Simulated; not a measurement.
# SiAs (quartet): wB97M-V, B2PLYP over vertical spin and charge gaps, def2-QZVPP

Aim: run SiAs (quartet) with these functionals over vertical spin and charge gaps, and hold them against the top wave-function level at the same points.

Program: an electronic-structure code, Gaussian basis. Level of theory: def2-QZVPP, all electrons in the functionals, frozen cores in the correlation of double hybrids and RPA. These are calculated values, not measurements.

Plan: wB97M-V, B2PLYP, at charge 0, quartet; charge 0, doublet; charge 0, sextet; charge 1, triplet; charge 1, quintet.

10 further runs of the same task are left out: 10 set aside as unsound or not needed.

### Step 1. The geometry

The geometry is a PBE0/def2-TZVP stationary point (not a proven minimum). No spin-orbit coupling is included. The filled d shell of As may be among the frozen orbitals whatever the setting's name suggests; the logs give the count.

2 atoms, charge 0, spin multiplicity 4.

Atoms are counted from 1 here; the program's logs count them from 0.

Bond lengths: Si1–As2 2.454 Å.

No dispersion term is added; wB97M-V holds VV10 nonlocal correlation.

The geometry shown and the zero of energy belong to the point charge 0, quartet. The yardstick, RCCSD(T), and other wave-function levels (R restricted, U unrestricted, valence and pair active spaces) come from earlier runs.

### Step 2. wB97M-V, charge 0, quartet

in.yaml

```yaml
crystal:
  periodic: [false, false, false]
  atoms:
    - {symbol: Si, position_ang: [0.000000, 0.000000, 0.000000]}
    - {symbol: As, position_ang: [0.000000, 0.000000, 2.453600]}
basis:
  gaussian: {orbitals: "def2-QZVPP.json"}
magnetization: {spin_polarized: true, initial_magnetization: 3}
hamiltonian: {xc: {name: wB97M-V}}
output: {orbitals: {seedname: orbitals}}
```

Command:

```bash
$ dft run in.yaml --threads 1 --pin off --events-out ev --progress --plain --max-ram 2393MiB
```

The log of the run:

```text
Functional definition: wB97M-V
  name "wB97M-V"
  cite "Mardirossian & Head-Gordon, J. Chem. Phys. 144, 214110 (2016) doi:10.1063/1.4952647"
  cite "Becke, J. Chem. Phys. 107, 8554 (1997) doi:10.1063/1.475007"
  cite "Vydrov & Van Voorhis, J. Chem. Phys. 133, 244103 (2010) doi:10.1063/1.3521275"
  # Of w^i u^j: cxij and so on, Table III.
  parameter omega = 0.3/bohr
  parameter cx = 0.15
  parameter cx01 = 1.007
  parameter cx10 = 0.259
  parameter css00 = 0.443
  parameter css04 = -1.437
  parameter css10 = -4.535
  parameter css20 = -3.390
  parameter css43 = 4.278
  parameter cos00 = 1.000
  parameter cos10 = 1.358
  parameter cos20 = 2.924
  parameter cos21 = -8.812
  parameter cos60 = -1.390
  parameter cos61 = 9.142
  parameter b = 6.0
  parameter c = 0.01
  gx(w, u) = 1 - cx + cx01*u + cx10*w
  gss(w, u) = css00 + css04*u^4 + css10*w + css20*w^2 + css43*w^4*u^3
  gos(w, u) = cos00 + cos10*w + (cos20 + cos21*u)*w^2 + (cos60 + cos61*u)*w^6
  exchange = spin_sum(e_x_unif_sr(omega)*gx(b97_w, b97_u_x)) + cx*exact_x_sr(omega) + exact_x_lr(omega)
  correlation = spin_sum(e_c_pw_mod_same_spin*gss(b97_w, b97_u_same))
      + integral(e_c_pw_mod_opposite_spin*gos(b97_w_opposite, b97_u_opposite)) + vv10(b, c)
872 factors; their error is unknown
147 factors; integrals over basis functions are off by at most 9.3e-5 eV
mean field evaluation 1: about -68712.7952 eV, gradient 6.2e0 eV
mean field evaluation 2: about -68712.9614 eV, gradient 3.6e0 eV
mean field evaluation 4: about -68712.9927 eV, gradient 3.4e-1 eV
mean field evaluation 8: about -68713.0809 eV, gradient 1.1e-1 eV
mean field evaluation 16: about -68713.0811 eV, gradient 1.3e-4 eV
mean field -68713.08108785 eV, -2525.1591545793 hartree, gradient 2.8e-5 eV, S^2 3.755490; 2 other end points of the search recorded, 0 dependent functions left out
reference -68713.08112089 eV, -2525.1591557935 hartree; 25, 22 occupied and 134, 137 virtual orbitals, 872 factors
Total energy: -68713.08112089 eV, -2525.1591557935 hartree
```

It took 51 s on 1 thread of Arm Neoverse V1, shared host; peak memory 0.65 GiB.

From the report: ⟨S²⟩ of the determinant 3.755 (pure quartet: 3.75).

### Step 3. wB97M-V, charge 0, doublet

Edit in.yaml of step 2 so:

```diff
@@ -7,3 +7,3 @@
   gaussian: {orbitals: "def2-QZVPP.json"}
-magnetization: {spin_polarized: true, initial_magnetization: 3}
+magnetization: {spin_polarized: true, initial_magnetization: 1}
 hamiltonian: {xc: {name: wB97M-V}}
```

The command is unchanged.

The log of the run:

```text
Functional definition: wB97M-V
  name "wB97M-V"
  cite "Mardirossian & Head-Gordon, J. Chem. Phys. 144, 214110 (2016) doi:10.1063/1.4952647"
  cite "Becke, J. Chem. Phys. 107, 8554 (1997) doi:10.1063/1.475007"
  cite "Vydrov & Van Voorhis, J. Chem. Phys. 133, 244103 (2010) doi:10.1063/1.3521275"
  # Of w^i u^j: cxij and so on, Table III.
  parameter omega = 0.3/bohr
  parameter cx = 0.15
  parameter cx01 = 1.007
  parameter cx10 = 0.259
  parameter css00 = 0.443
  parameter css04 = -1.437
  parameter css10 = -4.535
  parameter css20 = -3.390
  parameter css43 = 4.278
  parameter cos00 = 1.000
  parameter cos10 = 1.358
  parameter cos20 = 2.924
  parameter cos21 = -8.812
  parameter cos60 = -1.390
  parameter cos61 = 9.142
  parameter b = 6.0
  parameter c = 0.01
  gx(w, u) = 1 - cx + cx01*u + cx10*w
  gss(w, u) = css00 + css04*u^4 + css10*w + css20*w^2 + css43*w^4*u^3
  gos(w, u) = cos00 + cos10*w + (cos20 + cos21*u)*w^2 + (cos60 + cos61*u)*w^6
  exchange = spin_sum(e_x_unif_sr(omega)*gx(b97_w, b97_u_x)) + cx*exact_x_sr(omega) + exact_x_lr(omega)
  correlation = spin_sum(e_c_pw_mod_same_spin*gss(b97_w, b97_u_same))
      + integral(e_c_pw_mod_opposite_spin*gos(b97_w_opposite, b97_u_opposite)) + vv10(b, c)
872 factors; their error is unknown
147 factors; integrals over basis functions are off by at most 9.3e-5 eV
mean field evaluation 1: about -68713.2408 eV, gradient 9.3e0 eV
mean field evaluation 2: about -68712.8592 eV, gradient 1.2e1 eV
mean field evaluation 4: about -68714.0342 eV, gradient 6.5e-1 eV
mean field evaluation 8: about -68714.0440 eV, gradient 1.2e-1 eV
mean field evaluation 16: about -68714.1395 eV, gradient 4.9e-2 eV
mean field evaluation 32: about -68714.1396 eV, gradient 5.7e-5 eV
mean field -68714.13964295 eV, -2525.1980557618 hartree, gradient 1.3e-5 eV, S^2 0.856579; 3 other end points of the search recorded, 0 dependent functions left out
reference -68714.13967673 eV, -2525.1980570030 hartree; 24, 23 occupied and 135, 136 virtual orbitals, 872 factors
Total energy: -68714.13967673 eV, -2525.1980570030 hartree
```

Wall time 62 s (1 thread of Arm Neoverse V1, shared host); peak memory 0.65 GiB.

From the report: ⟨S²⟩ of the determinant 0.857 (pure doublet: 0.75).

From charge 0, quartet: -102.1 kJ/mol.

### Step 4. wB97M-V, charge 0, sextet

Edit in.yaml of step 3 so:

```diff
@@ -7,3 +7,3 @@
   gaussian: {orbitals: "def2-QZVPP.json"}
-magnetization: {spin_polarized: true, initial_magnetization: 1}
+magnetization: {spin_polarized: true, initial_magnetization: 5}
 hamiltonian: {xc: {name: wB97M-V}}
```

Launched as before.

The log of the run:

```text
Functional definition: wB97M-V
  name "wB97M-V"
  cite "Mardirossian & Head-Gordon, J. Chem. Phys. 144, 214110 (2016) doi:10.1063/1.4952647"
  cite "Becke, J. Chem. Phys. 107, 8554 (1997) doi:10.1063/1.475007"
  cite "Vydrov & Van Voorhis, J. Chem. Phys. 133, 244103 (2010) doi:10.1063/1.3521275"
  # Of w^i u^j: cxij and so on, Table III.
  parameter omega = 0.3/bohr
  parameter cx = 0.15
  parameter cx01 = 1.007
  parameter cx10 = 0.259
  parameter css00 = 0.443
  parameter css04 = -1.437
  parameter css10 = -4.535
  parameter css20 = -3.390
  parameter css43 = 4.278
  parameter cos00 = 1.000
  parameter cos10 = 1.358
  parameter cos20 = 2.924
  parameter cos21 = -8.812
  parameter cos60 = -1.390
  parameter cos61 = 9.142
  parameter b = 6.0
  parameter c = 0.01
  gx(w, u) = 1 - cx + cx01*u + cx10*w
  gss(w, u) = css00 + css04*u^4 + css10*w + css20*w^2 + css43*w^4*u^3
  gos(w, u) = cos00 + cos10*w + (cos20 + cos21*u)*w^2 + (cos60 + cos61*u)*w^6
  exchange = spin_sum(e_x_unif_sr(omega)*gx(b97_w, b97_u_x)) + cx*exact_x_sr(omega) + exact_x_lr(omega)
  correlation = spin_sum(e_c_pw_mod_same_spin*gss(b97_w, b97_u_same))
      + integral(e_c_pw_mod_opposite_spin*gos(b97_w_opposite, b97_u_opposite)) + vv10(b, c)
872 factors; their error is unknown
147 factors; integrals over basis functions are off by at most 9.3e-5 eV
mean field evaluation 1: about -68711.1248 eV, gradient 7.5e0 eV
mean field evaluation 2: about -68711.3355 eV, gradient 6.6e0 eV
mean field evaluation 4: about -68711.4187 eV, gradient 4.2e-1 eV
mean field evaluation 8: about -68711.4241 eV, gradient 4.9e-2 eV
mean field evaluation 16: about -68711.5093 eV, gradient 1.2e-4 eV
mean field -68711.50932780 eV, -2525.1013934629 hartree, gradient 3.2e-5 eV, S^2 8.755022; 0 other end points of the search recorded, 0 dependent functions left out
reference -68711.50935989 eV, -2525.1013946420 hartree; 26, 21 occupied and 133, 138 virtual orbitals, 872 factors
Total energy: -68711.50935989 eV, -2525.1013946420 hartree
```

Run time: 21 s. Hardware: 1 thread of Arm Neoverse V1, shared host; peak memory 0.47 GiB.

From the report: ⟨S²⟩ of the determinant 8.755 (pure sextet: 8.75).

From charge 0, quartet: +151.7 kJ/mol.

### Step 5. wB97M-V, charge 1, triplet

Edit in.yaml of step 4 so:

```diff
@@ -7,3 +7,4 @@
   gaussian: {orbitals: "def2-QZVPP.json"}
-magnetization: {spin_polarized: true, initial_magnetization: 5}
+total_charge: 1
+magnetization: {spin_polarized: true, initial_magnetization: 2}
 hamiltonian: {xc: {name: wB97M-V}}
```

Same command.

The log of the run:

```text
Functional definition: wB97M-V
  name "wB97M-V"
  cite "Mardirossian & Head-Gordon, J. Chem. Phys. 144, 214110 (2016) doi:10.1063/1.4952647"
  cite "Becke, J. Chem. Phys. 107, 8554 (1997) doi:10.1063/1.475007"
  cite "Vydrov & Van Voorhis, J. Chem. Phys. 133, 244103 (2010) doi:10.1063/1.3521275"
  # Of w^i u^j: cxij and so on, Table III.
  parameter omega = 0.3/bohr
  parameter cx = 0.15
  parameter cx01 = 1.007
  parameter cx10 = 0.259
  parameter css00 = 0.443
  parameter css04 = -1.437
  parameter css10 = -4.535
  parameter css20 = -3.390
  parameter css43 = 4.278
  parameter cos00 = 1.000
  parameter cos10 = 1.358
  parameter cos20 = 2.924
  parameter cos21 = -8.812
  parameter cos60 = -1.390
  parameter cos61 = 9.142
  parameter b = 6.0
  parameter c = 0.01
  gx(w, u) = 1 - cx + cx01*u + cx10*w
  gss(w, u) = css00 + css04*u^4 + css10*w + css20*w^2 + css43*w^4*u^3
  gos(w, u) = cos00 + cos10*w + (cos20 + cos21*u)*w^2 + (cos60 + cos61*u)*w^6
  exchange = spin_sum(e_x_unif_sr(omega)*gx(b97_w, b97_u_x)) + cx*exact_x_sr(omega) + exact_x_lr(omega)
  correlation = spin_sum(e_c_pw_mod_same_spin*gss(b97_w, b97_u_same))
      + integral(e_c_pw_mod_opposite_spin*gos(b97_w_opposite, b97_u_opposite)) + vv10(b, c)
872 factors; their error is unknown
147 factors; integrals over basis functions are off by at most 9.3e-5 eV
mean field evaluation 1: about -68705.4102 eV, gradient 1.0e1 eV
mean field evaluation 2: about -68705.7939 eV, gradient 1.0e1 eV
mean field evaluation 4: about -68706.1902 eV, gradient 4.5e-1 eV
mean field evaluation 8: about -68706.1959 eV, gradient 4.3e-2 eV
mean field evaluation 16: about -68706.2809 eV, gradient 6.4e-4 eV
mean field -68706.28088375 eV, -2524.9092516879 hartree, gradient 8.0e-6 eV, S^2 2.004052; 1 other end points of the search recorded, 0 dependent functions left out
reference -68706.28092334 eV, -2524.9092531430 hartree; 24, 22 occupied and 135, 137 virtual orbitals, 872 factors
Total energy: -68706.28092334 eV, -2524.9092531430 hartree
```

Run time: 33 s. Hardware: 1 thread of Arm Neoverse V1, shared host; peak memory 0.49 GiB.

From the report: ⟨S²⟩ of the determinant 2.004 (pure triplet: 2.00).

From charge 0, quartet: +656.1 kJ/mol.

### Step 6. wB97M-V, charge 1, quintet

Edit in.yaml of step 5 so:

```diff
@@ -8,3 +8,3 @@
 total_charge: 1
-magnetization: {spin_polarized: true, initial_magnetization: 2}
+magnetization: {spin_polarized: true, initial_magnetization: 4}
 hamiltonian: {xc: {name: wB97M-V}}
```

The command is unchanged.

The log of the run:

```text
Functional definition: wB97M-V
  name "wB97M-V"
  cite "Mardirossian & Head-Gordon, J. Chem. Phys. 144, 214110 (2016) doi:10.1063/1.4952647"
  cite "Becke, J. Chem. Phys. 107, 8554 (1997) doi:10.1063/1.475007"
  cite "Vydrov & Van Voorhis, J. Chem. Phys. 133, 244103 (2010) doi:10.1063/1.3521275"
  # Of w^i u^j: cxij and so on, Table III.
  parameter omega = 0.3/bohr
  parameter cx = 0.15
  parameter cx01 = 1.007
  parameter cx10 = 0.259
  parameter css00 = 0.443
  parameter css04 = -1.437
  parameter css10 = -4.535
  parameter css20 = -3.390
  parameter css43 = 4.278
  parameter cos00 = 1.000
  parameter cos10 = 1.358
  parameter cos20 = 2.924
  parameter cos21 = -8.812
  parameter cos60 = -1.390
  parameter cos61 = 9.142
  parameter b = 6.0
  parameter c = 0.01
  gx(w, u) = 1 - cx + cx01*u + cx10*w
  gss(w, u) = css00 + css04*u^4 + css10*w + css20*w^2 + css43*w^4*u^3
  gos(w, u) = cos00 + cos10*w + (cos20 + cos21*u)*w^2 + (cos60 + cos61*u)*w^6
  exchange = spin_sum(e_x_unif_sr(omega)*gx(b97_w, b97_u_x)) + cx*exact_x_sr(omega) + exact_x_lr(omega)
  correlation = spin_sum(e_c_pw_mod_same_spin*gss(b97_w, b97_u_same))
      + integral(e_c_pw_mod_opposite_spin*gos(b97_w_opposite, b97_u_opposite)) + vv10(b, c)
872 factors; their error is unknown
147 factors; integrals over basis functions are off by at most 9.3e-5 eV
mean field evaluation 1: about -68704.1098 eV, gradient 8.0e0 eV
mean field evaluation 2: about -68704.4231 eV, gradient 5.5e0 eV
mean field evaluation 4: about -68704.5000 eV, gradient 4.5e-1 eV
mean field evaluation 8: about -68704.5902 eV, gradient 3.1e-2 eV
mean field evaluation 16: about -68704.5902 eV, gradient 3.0e-4 eV
mean field -68704.59021615 eV, -2524.8471207998 hartree, gradient 2.9e-5 eV, S^2 6.005496; 0 other end points of the search recorded, 0 dependent functions left out
reference -68704.59025475 eV, -2524.8471222181 hartree; 25, 21 occupied and 134, 138 virtual orbitals, 872 factors
Total energy: -68704.59025475 eV, -2524.8471222181 hartree
```

It took 21 s on 1 thread of Arm Neoverse V1, shared host; peak memory 0.47 GiB.

From the report: ⟨S²⟩ of the determinant 6.005 (pure quintet: 6.00).

From charge 0, quartet: +819.2 kJ/mol.

(Part 1 of 2 ends here.)
